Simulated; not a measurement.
# HfHF3: one candidate of a structure search, part 3 of 4

The task: take a trial cell of HfHF3 to zero force and stress.

DFT PBE, scalar-relativistic, plane waves, PAW. Earlier steps stand in the parts before.

## 4. Coarse relaxation, continued

The end of the coarse run is made exact in the group found at a tolerance of 0.06 Å and reduced to its primitive cell.

The input, input.yaml:

```yaml
crystal:
  lattice:
    - [4.2682846963, 0.0, 0.0]
    - [0.0, 4.2682846963, 0.0]
    - [0.0, 0.0, 3.3525143054]
  atoms:
    - { symbol: Hf, position: [0.5, 0.5, 0.8148501668] }
    - { symbol: H, position: [0.0, 0.0, 0.0896018799] }
    - { symbol: F, position: [0.0, 0.0, 0.3691015815] }
    - { symbol: F, position: [0.5, 0.0, 0.8352236459] }
    - { symbol: F, position: [0.0, 0.5, 0.8352236459] }
basis:
  ecutwfc: 420
kpoints:
  mp_grid: { grid: [4, 4, 6] }
hamiltonian:
  xc: pbe
scf:
  occupations: { method: gaussian, width: 0.1 }
  lower_state_search: "off"
output:
  forces: true
  stress: true
  eigenvalues: true
relax:
  adjacent_minimum: "off"
  f_tol: 0.04
  max_steps: 70
  cell: { stress_tol: 0.4 }
```

Run with:

```
> dft run input.yaml --threads 1 --pin off --max-ram 2560MiB --backend cpu --events-out ev --progress --plain --runs-dir out
```

The log of the run:

```text
Warning: RAYON_NUM_THREADS=1 ignored (pool sized by the plan → 1); use --threads N
Engine: dft, aarch64-unknown-linux-gnu
Pseudopotentials: kind: paw
Pseudopotential: Hf, paw, valence charge 26, recommended cutoff 420 eV (normal), Hf.paw
Pseudopotential: H, paw, valence charge 1, recommended cutoff 420 eV (normal), H.paw
Pseudopotential: F, paw, valence charge 7, recommended cutoff 420 eV (normal), F.paw
Functional definition: PBE
  parameter kappa = 0.804
  parameter beta = 0.06672455060314922
  exchange = pbe_x(kappa = kappa, mu = beta*pi^2/3)
  correlation = pbe_c(beta = beta)
Crystal: 5 atoms, lattice volume = 61.077 Å³
Basis set: ecut = 420 eV, 1171 PW (Γ), exchange–correlation on 60×60×48 points (8 copies of the dense FFT grid, shifted against one another)
Bands: 29, of which v1, the nominal top of the filled ones, is band 24 counted from 1 (23 counted from 0)
Symmetry: 8 space group operations
Space group: P4mm (ITA 99), of the structure as read, at distance tolerance 3.9e-5 Å
k-points: 24 of 96 (time reversal used)
Non-local potential: Hf, projectors of the file, l = 0: 3, l = 1: 2, l = 2: 2, l = 3: 3
Non-local potential: H, projectors of the file, l = 0: 2, l = 1: 1
Non-local potential: F, projectors of the file, l = 0: 2, l = 1: 2, l = 2: 1
PAW form: soft (Blöchl's): semilocal exchange-correlation on the pseudo side does not see the compensation charge
PAW one-centre angular grid: Hf, 590 points (default); XC on 64 Gauss nodes
PAW one-centre angular grid: H, 110 points (default); XC on 64 Gauss nodes
PAW one-centre angular grid: F, 110 points (default); XC on 64 Gauss nodes
Initial density: superposition of atomic densities (neutral atoms: chi_scale 0, normalization atom), corrected by the library's trained network
Initial wavefunctions: pseudopotential atomic-orbital guess
Functional: x = pbe(κ = 0.804, μ = 0.2195149727645171), c = pbe(β = 0.06672455060314922)
SCF iter   1: F=—  HF=-18164.282990 eV  |F-HF|=—  |Δ(HF+E_count)|=         —  Δρ=1.40e-2  dr2=2.14e-1  ethr=1.77e-3  ⟨swp⟩=5.1  Hψ=2504  notcnv=0
preconditioner: auto → LDOS  [metal: Δε(μ)=0.006 eV  Ē_g=14.898 eV  σ=0.100 eV  W_gap=0.03  n_scr=18 (ndim 8)  ℏωp=30.1 eV  f_vac=0.029  D(μ)=4.77/eV (n_scr^D=48)  β→1.0]
SCF iter   2: F=—  HF=-18164.209624 eV  |F-HF|=—  |Δ(HF+E_count)|=   7.34e-2  Δρ=8.29e-3  dr2=4.57e-2  ethr=4.45e-4  ⟨swp⟩=2.8  Hψ=1423  notcnv=0  defer=15
SCF iter   3: F=—  HF=-18164.210787 eV  |F-HF|=—  |Δ(HF+E_count)|=   1.16e-3  Δρ=7.05e-3  dr2=2.81e-2  ethr=9.53e-5  ⟨swp⟩=2.0  Hψ=1239  notcnv=0  defer=15
SCF iter   4: F=—  HF=-18164.206461 eV  |F-HF|=—  |Δ(HF+E_count)|=   4.33e-3  Δρ=2.64e-3  dr2=3.12e-3  ethr=5.86e-5  ⟨swp⟩=2.1  Hψ=1256  notcnv=0  defer=14
SCF iter   5: F=—  HF=-18164.206361 eV  |F-HF|=—  |Δ(HF+E_count)|=   1.00e-4  Δρ=6.86e-4  dr2=3.34e-4  ethr=6.50e-6  ⟨swp⟩=2.1  Hψ=1235  notcnv=0  defer=14
SCF iter   6: F=—  HF=-18164.206504 eV  |F-HF|=—  |Δ(HF+E_count)|=   1.43e-4  Δρ=2.38e-4  dr2=2.44e-5  ethr=6.95e-7  ⟨swp⟩=2.0  Hψ=1263  notcnv=0  defer=14
SCF iter   7: F=—  HF=-18164.206030 eV  |F-HF|=—  |Δ(HF+E_count)|=   4.74e-4  Δρ=1.06e-4  dr2=4.81e-6  ethr=5.09e-8  ⟨swp⟩=2.0  Hψ=1263  notcnv=0  defer=14
SCF iter   8: F=—  HF=-18164.206037 eV  |F-HF|=—  |Δ(HF+E_count)|=   7.39e-6  Δρ=2.72e-5  dr2=3.11e-7  ethr=1.00e-8  ⟨swp⟩=2.0  Hψ=1097  notcnv=0  defer=14
SCF iter   9: F=-18164.206038 eV  HF=-18164.206038 eV  |F-HF|=1.58e-8  |Δ(HF+E_count)|=   7.30e-7  Δρ=8.59e-6  dr2=2.70e-8  ethr=2.08e-10  ⟨swp⟩=7.3  Hψ=3017  notcnv=0
SCF 1 converged in 9 iterations: F = -18164.206038 eV  dr2 = 2.70e-8
relax step   1: F+E_penalty+E_count = -18164.20603806 eV  Δ(F+E_penalty+E_count) = +0.000e0 eV  max|allowed force component| = 1.089e-1 eV/Å  Δτ_max = 0.0000 Å  P = -0.494 GPa  Ω = 61.077 Å³  (9 SCF iters, dr2 threshold 1.00e-7 eV, accepted)
Crystal: 5 atoms, lattice volume = 58.719 Å³
Basis set: ecut = 420 eV, 1131 PW (Γ), exchange–correlation on 60×60×48 points (8 copies of the dense FFT grid, shifted against one another)
Initial density: handed on by an earlier stage of this run
Initial wavefunctions: those handed on with the density
iter 1 solved again at ethr=1.66e-4 eV; its pass at ethr=3.10e-3 eV (dr2=7.95e-2 eV) is discarded
SCF iter   1: F=—  HF=-18164.281304 eV  |F-HF|=—  |Δ(HF+E_count)|=         —  Δρ=1.30e-2  dr2=8.02e-2  ethr=1.66e-4  ⟨swp⟩=1.2  Hψ=3472  notcnv=0
preconditioner: auto → LDOS  [metal: Δε(μ)=0.032 eV  Ē_g=15.024 eV  σ=0.100 eV  W_gap=0.18  n_scr=18 (ndim 8)  ℏωp=30.6 eV  f_vac=0.018  D(μ)=2.42/eV (n_scr^D=18)  β→1.0]
SCF iter   2: F=—  HF=-18164.264893 eV  |F-HF|=—  |Δ(HF+E_count)|=   1.64e-2  Δρ=9.15e-3  dr2=3.28e-2  ethr=1.66e-4  ⟨swp⟩=3.0  Hψ=1479  notcnv=0
SCF iter   3: F=—  HF=-18164.257076 eV  |F-HF|=—  |Δ(HF+E_count)|=   7.82e-3  Δρ=3.58e-3  dr2=6.46e-3  ethr=6.83e-5  ⟨swp⟩=2.1  Hψ=1554  notcnv=0  defer=10
SCF iter   4: F=—  HF=-18164.255931 eV  |F-HF|=—  |Δ(HF+E_count)|=   1.15e-3  Δρ=1.15e-3  dr2=8.35e-4  ethr=1.35e-5  ⟨swp⟩=2.2  Hψ=1106  notcnv=0  defer=10
SCF iter   5: F=—  HF=-18164.255801 eV  |F-HF|=—  |Δ(HF+E_count)|=   1.30e-4  Δρ=3.98e-4  dr2=1.19e-4  ethr=1.74e-6  ⟨swp⟩=2.0  Hψ=1238  notcnv=0  defer=10
SCF iter   6: F=—  HF=-18164.255358 eV  |F-HF|=—  |Δ(HF+E_count)|=   4.43e-4  Δρ=1.21e-4  dr2=5.95e-6  ethr=2.49e-7  ⟨swp⟩=2.0  Hψ=1255  notcnv=0  defer=10
SCF iter   7: F=—  HF=-18164.255359 eV  |F-HF|=—  |Δ(HF+E_count)|=   1.22e-6  Δρ=5.34e-5  dr2=9.93e-7  ethr=1.24e-8  ⟨swp⟩=2.0  Hψ=1265  notcnv=0  defer=10
SCF iter   8: F=-18164.255359 eV  HF=-18164.255359 eV  |F-HF|=5.90e-8  |Δ(HF+E_count)|=   1.99e-7  Δρ=1.07e-5  dr2=3.27e-8  ethr=1.04e-9  ⟨swp⟩=8.2  Hψ=3695  notcnv=0
SCF 2 converged in 8 iterations: F = -18164.255359 eV  dr2 = 3.27e-8
relax step   2: F+E_penalty+E_count = -18164.25535927 eV  Δ(F+E_penalty+E_count) = -4.932e-2 eV  max|allowed force component| = 1.415e-1 eV/Å  Δτ_max = 0.0532 Å  P = +0.444 GPa  Ω = 58.719 Å³  energy of the carried Pulay correction = +9.994e-3 eV  (8 SCF iters, dr2 threshold 5.00e-7 eV, accepted)
Crystal: 5 atoms, lattice volume = 57.415 Å³
iter 1 solved again at ethr=7.94e-5 eV; its pass at ethr=3.10e-3 eV (dr2=3.81e-2 eV) is discarded
SCF iter   1: F=—  HF=-18164.279711 eV  |F-HF|=—  |Δ(HF+E_count)|=         —  Δρ=1.01e-2  dr2=3.98e-2  ethr=7.94e-5  ⟨swp⟩=2.0  Hψ=4229  notcnv=0
preconditioner: auto → LDOS  [metal: Δε(μ)=0.066 eV  Ē_g=17.532 eV  σ=0.100 eV  W_gap=0.36  n_scr=18 (ndim 8)  ℏωp=33.2 eV  f_vac=0.010  D(μ)=1.91/eV (n_scr^D=10)  β→1.0]
SCF iter   2: F=—  HF=-18164.272477 eV  |F-HF|=—  |Δ(HF+E_count)|=   7.23e-3  Δρ=5.86e-3  dr2=1.19e-2  ethr=7.94e-5  ⟨swp⟩=3.0  Hψ=1506  notcnv=0
SCF iter   3: F=—  HF=-18164.269563 eV  |F-HF|=—  |Δ(HF+E_count)|=   2.91e-3  Δρ=2.75e-3  dr2=2.89e-3  ethr=2.48e-5  ⟨swp⟩=2.0  Hψ=1528  notcnv=0  defer=10
SCF iter   4: F=—  HF=-18164.268889 eV  |F-HF|=—  |Δ(HF+E_count)|=   6.73e-4  Δρ=8.86e-4  dr2=4.04e-4  ethr=6.02e-6  ⟨swp⟩=2.0  Hψ=1152  notcnv=0  defer=10
SCF iter   5: F=—  HF=-18164.268593 eV  |F-HF|=—  |Δ(HF+E_count)|=   2.97e-4  Δρ=4.04e-4  dr2=7.20e-5  ethr=8.41e-7  ⟨swp⟩=2.0  Hψ=1267  notcnv=0  defer=10
SCF iter   6: F=—  HF=-18164.268591 eV  |F-HF|=—  |Δ(HF+E_count)|=   1.27e-6  Δρ=1.04e-4  dr2=4.14e-6  ethr=1.50e-7  ⟨swp⟩=2.0  Hψ=1200  notcnv=0  defer=10
SCF iter   7: F=-18164.268593 eV  HF=-18164.268593 eV  |F-HF|=1.70e-7  |Δ(HF+E_count)|=   1.87e-6  Δρ=3.22e-5  dr2=3.38e-7  ethr=1.04e-9  ⟨swp⟩=8.2  Hψ=4636  notcnv=0
SCF 3 converged in 7 iterations: F = -18164.268593 eV  dr2 = 3.38e-7
relax step   3: F+E_penalty+E_count = -18164.26859343 eV  Δ(F+E_penalty+E_count) = -1.323e-2 eV  max|allowed force component| = 7.186e-1 eV/Å  Δτ_max = 0.0578 Å  P = -1.759 GPa  Ω = 57.415 Å³  energy of the carried Pulay correction = +1.569e-2 eV  (7 SCF iters, dr2 threshold 5.00e-7 eV, accepted)
[... 16 lines left out ...]
relax step   4: F+E_penalty+E_count = -18164.07680592 eV  Δ(F+E_penalty+E_count) = +1.918e-1 eV  max|allowed force component| = 3.504e0 eV/Å  Δτ_max = 0.0907 Å  P = +11.241 GPa  Ω = 52.123 Å³  energy of the carried Pulay correction = +4.017e-2 eV  (11 SCF iters, dr2 threshold 5.00e-7 eV, rejected (line search))
[... 15 lines left out ...]
relax step   5: F+E_penalty+E_count = -18164.27864683 eV  Δ(F+E_penalty+E_count) = -1.005e-2 eV  max|allowed force component| = 3.218e-1 eV/Å  Δτ_max = 0.0376 Å  P = +0.547 GPa  Ω = 57.622 Å³  energy of the carried Pulay correction = +1.478e-2 eV  (10 SCF iters, accepted)
[... 11 lines left out ...]
relax step   6: F+E_penalty+E_count = -18164.28344522 eV  Δ(F+E_penalty+E_count) = -4.798e-3 eV  max|allowed force component| = 2.622e-2 eV/Å  Δτ_max = 0.0131 Å  P = -0.050 GPa  Ω = 57.362 Å³  energy of the carried Pulay correction = +1.593e-2 eV  (6 SCF iters, dr2 threshold 5.00e-7 eV, accepted)
[... 10 lines left out ...]
relax step   7: F+E_penalty+E_count = -18164.27823363 eV  Δ(F+E_penalty+E_count) = +5.212e-3 eV  max|allowed force component| = 2.825e-2 eV/Å  Δτ_max = 0.0000 Å  P = -0.263 GPa  Ω = 57.362 Å³  stress off target by 6.02e-1 GPa  SCF on the basis re-selected at this cell (its energy is not comparable with the rows above)  (6 SCF iters)
[... 11 lines left out ...]
relax step   8: F+E_penalty+E_count = -18164.28022360 eV  Δ(F+E_penalty+E_count) = -1.990e-3 eV  max|allowed force component| = 2.259e-2 eV/Å  Δτ_max = 0.0049 Å  P = +0.112 GPa  Ω = 56.987 Å³  energy of the carried Pulay correction = +1.583e-3 eV  (6 SCF iters, dr2 threshold 5.00e-7 eV, accepted)
iter 1 solved again at ethr=1.20e-7 eV; its pass at ethr=3.10e-3 eV (dr2=5.78e-5 eV) is discarded
SCF iter   1: F=—  HF=-18164.279099 eV  |F-HF|=—  |Δ(HF+E_count)|=         —  Δρ=8.86e-5  dr2=6.52e-7  ethr=1.20e-7  ⟨swp⟩=3.6  Hψ=4293  notcnv=0
preconditioner: auto → LDOS  [metal: Δε(μ)=0.068 eV  Ē_g=17.693 eV  σ=0.100 eV  W_gap=0.37  n_scr=18 (ndim 8)  ℏωp=33.4 eV  f_vac=0.016  D(μ)=1.95/eV (n_scr^D=10)  β→1.0]
SCF iter   2: F=—  HF=-18164.278709 eV  |F-HF|=—  |Δ(HF+E_count)|=   3.91e-4  Δρ=3.98e-5  dr2=3.62e-7  ethr=1.36e-9  ⟨swp⟩=3.0  Hψ=1460  notcnv=0
SCF iter   3: F=—  HF=-18164.278709 eV  |F-HF|=—  |Δ(HF+E_count)|=   2.60e-9  Δρ=1.89e-5  dr2=9.68e-8  ethr=7.54e-10  ⟨swp⟩=2.0  Hψ=1161  notcnv=0
SCF iter   4: F=—  HF=-18164.278709 eV  |F-HF|=—  |Δ(HF+E_count)|=   7.39e-9  Δρ=4.30e-6  dr2=5.56e-9  ethr=2.02e-10  ⟨swp⟩=2.0  Hψ=1155  notcnv=0
SCF iter   5: F=—  HF=-18164.278709 eV  |F-HF|=—  |Δ(HF+E_count)|=   4.30e-9  Δρ=3.71e-6  dr2=4.78e-9  ethr=6.67e-12  ⟨swp⟩=5.2  Hψ=2712  notcnv=0
SCF iter   6: F=-18164.278709 eV  HF=-18164.278709 eV  |F-HF|=4.37e-11  |Δ(HF+E_count)|=   1.36e-9  Δρ=5.94e-7  dr2=1.86e-10  ethr=6.67e-12  ⟨swp⟩=3.0  Hψ=2819  notcnv=0
SCF 9 converged in 6 iterations: F = -18164.278709 eV  dr2 = 1.86e-10
relax step   9: F+E_penalty+E_count = -18164.27870865 eV  Δ(F+E_penalty+E_count) = +1.515e-3 eV  max|allowed force component| = 2.270e-2 eV/Å  Δτ_max = 0.0000 Å  P = +0.071 GPa  Ω = 56.987 Å³  stress off target by 1.05e-1 GPa  SCF on the basis re-selected at this cell (its energy is not comparable with the rows above)  (6 SCF iters)
basis re-selected at this cell: Δ(F+E_penalty+E_count) = +1.515e-3 eV, ΔP = -0.041 GPa vs the last step (what re-selecting the basis moved, of the pressure what is left beyond the Pulay correction that the steps carried, after the strain that the cell walked since its last selection, with what the two solves' SCF thresholds leave and, on support functions, any second-order correction that the steps lacked; it is no measure of the basis error at this ecutwfc). This SCF's stress stands 1.05e-1 GPa from its target on what of the cell is left free (relax.cell.stress_tol is 4.00e-1 GPa) and its largest allowed force component is 2.27e-2 eV/Å (relax.f_tol is 4.00e-2 eV/Å): within both
SCF converged after 6 iterations
Free energy (F): -18164.278709 eV
Harris-Foulkes:  -18164.278709 eV  (|F-HF|=4.37e-11)
Internal energy: -18164.268972 eV  (E = F + TS)
E sigma→0 (E₀):  -18164.273840 eV
Entropy (-TS):   -0.009737 eV (-1.947 meV/atom)
Fermi energy:    11.882160 eV
--- Per-component energies (eV) ---
  E_band       = -262.133173
  E_kinetic    = 1053.433839
  E_local      = -7896.607143  (includes V_loc(G=0)·N_el)
  E_nonlocal   = -1022.565132
  E_hartree    = 3478.231225
  E_xc         = -545.544691
  E_vxc        = -580.903339  (∫ρ·V_xc dr)
  E_paw        = -7528.168376  (= ΣΔE_a)
  E_vpaw       = 1228.041663  (= ΣTr[D̂ρ^β])
  E_aug_tail   = 0.005017  (compensation charges beyond the density's cutoff)
  E_ewald      = -5703.053709
  E_smearing   = -0.009737  (= −TS)
  E_closure    = 0.000000  (closes the sum)
  Σ components = -18164.278709   (vs F -18164.278709, Δ=0.00e0)
--- Forces (eV/Å), atoms counted from 1 ---
  atom   1  Hf    -0.00000000    -0.00000000    -0.02123548
  atom   2  H      0.00000000     0.00000000     0.02033678
  atom   3  F     -0.00000000    -0.00000000    -0.02269228
  atom   4  F     -0.00000000     0.00000000     0.01180239
  atom   5  F      0.00000000    -0.00000000     0.01180239
  max |Σ_I F_I| component: 1.38e-5 eV/Å
--- Stress (GPa, compression-positive) ---
        0.104601      -0.000000       0.000000
       -0.000000       0.104601       0.000000
        0.000000       0.000000       0.003141
  P = ⅓ Tr σ = 0.0708 GPa (0.708 kbar)
--- Band table (eV; the first three rows and the last of 24) ---
  k-point 0: bands = ["-52.0857", "-20.9776", "-20.9776", "-20.1202", "-16.1235", "-14.6794", "-14.6343", "-2.1464", "-2.1464", "-1.9905", "-1.9898", "-1.9679", "-1.9679", "-1.8936", "1.1741", "2.8681", "2.8681", "3.9707", "3.9707", "4.9147", "4.9748", "5.5640", "5.5640", "8.1827", "11.9595", "12.8524", "14.2954", "14.2954", "14.4548"]
  k-point 1: bands = ["-52.0786", "-20.9640", "-20.9640", "-20.2580", "-16.0490", "-14.6566", "-14.6500", "-2.1457", "-2.1457", "-1.9941", "-1.9923", "-1.9597", "-1.9597", "-1.9100", "0.8302", "3.0220", "3.0220", "4.0064", "4.0064", "4.5337", "4.7511", "5.4047", "5.4047", "9.3781", "12.1120", "13.1098", "13.1098", "13.4465", "14.5924"]
  k-point 2: bands = ["-52.0643", "-20.9366", "-20.9366", "-20.5247", "-15.8854", "-14.6954", "-14.6105", "-2.1444", "-2.1444", "-2.0018", "-1.9973", "-1.9427", "-1.9427", "-1.9390", "0.2078", "3.4138", "3.4138", "3.9530", "4.1136", "4.1136", "4.3312", "4.9661", "4.9661", "11.6043", "11.6043", "12.3163", "12.4433", "14.5706", "14.8499"]
  k-point 23: bands = ["-52.0561", "-21.1313", "-21.1313", "-20.6471", "-15.7829", "-14.0897", "-14.0897", "-2.0858", "-2.0858", "-2.0003", "-1.9895", "-1.9440", "-1.9067", "-1.9067", "-0.6248", "1.9814", "2.2100", "2.8206", "2.8206", "4.0715", "4.8415", "5.3132", "5.3132", "12.2272", "12.2272", "14.3744", "14.4297", "17.8345", "18.2456"]
--- Relaxed structure (7 steps of the walk, 6 accepted, 2 SCFs on fresh bases) ---
  F+E_penalty+E_count = -18164.27870865 eV   max|allowed force component| = 2.270e-2 eV/Å   (the final SCF, on the basis selected at the relaxed cell)
  cell:  # Å, volume = 56.9866 Å³
    - [4.309125594634688, 0.0, 1.6699035418258557e-32]
    - [0.0, 4.309125594634688, 0.0]
    - [1.3116218600559398e-32, 0.0, 3.068980467823184]
  atoms:
    - { symbol: Hf, position: [0.5, 0.5, 0.8354970443431949] }
    - { symbol: H, position: [9.182300890625869e-34, 0.0, 0.05664307347712239] }
    - { symbol: F, position: [-7.445108830237196e-35, 0.0, 0.3627607789433921] }
    - { symbol: F, position: [0.5, 0.0, 0.8445500116181454] }
    - { symbol: F, position: [-5.48230741135648e-34, 0.5, 0.8445500116181454] }
```

Run time: 49 s. Hardware: 1 thread of Arm Neoverse V1, shared host; peak memory 0.36 GiB.

Relaxation path:

| step | energy from step 1 (eV/cell) | largest force component (eV/Å) | pressure (GPa) | volume (Å³) |
| --- | --- | --- | --- | --- |
| 1 | 0.0000 | 0.1089 | -0.49 | 61.08 |
| 2 | -0.0493 | 0.1415 | 0.44 | 58.72 |
| 3 | -0.0626 | 0.7186 | -1.76 | 57.42 |
| 4 | 0.1292 | 3.5037 | 11.24 | 52.12 |
| 5 | -0.0726 | 0.3218 | 0.55 | 57.62 |
| 6 | -0.0774 | 0.0262 | -0.05 | 57.36 |
| 7 | -0.0722 | 0.0283 | -0.26 | 57.36 |
| 8 | -0.0742 | 0.0226 | 0.11 | 56.99 |
| 9 | -0.0727 | 0.0227 | 0.07 | 56.99 |

Step 1 is the start. Steps 7, 9 each repeat the geometry before them on a plane-wave basis chosen anew, so the energy can jump there without any move. Step 4 was tried and not accepted.

|  | before | after | change |
| --- | --- | --- | --- |
| a (Å) | 4.268 | 4.309 | +1.0 % |
| b (Å) | 4.268 | 4.309 | +1.0 % |
| c (Å) | 3.353 | 3.069 | -8.5 % |
| volume (Å³/atom) | 12.22 | 11.40 | -6.7 % |
| shortest distance (Å) | 0.937 | 0.939 | +0.3 % |
| space group (0.01 Å) | P4mm | P4mm | same |

Forces and stress were held to the start's 8 operations: a distortion of lower symmetry was not tested.

(Continued in part 4 of 4.)
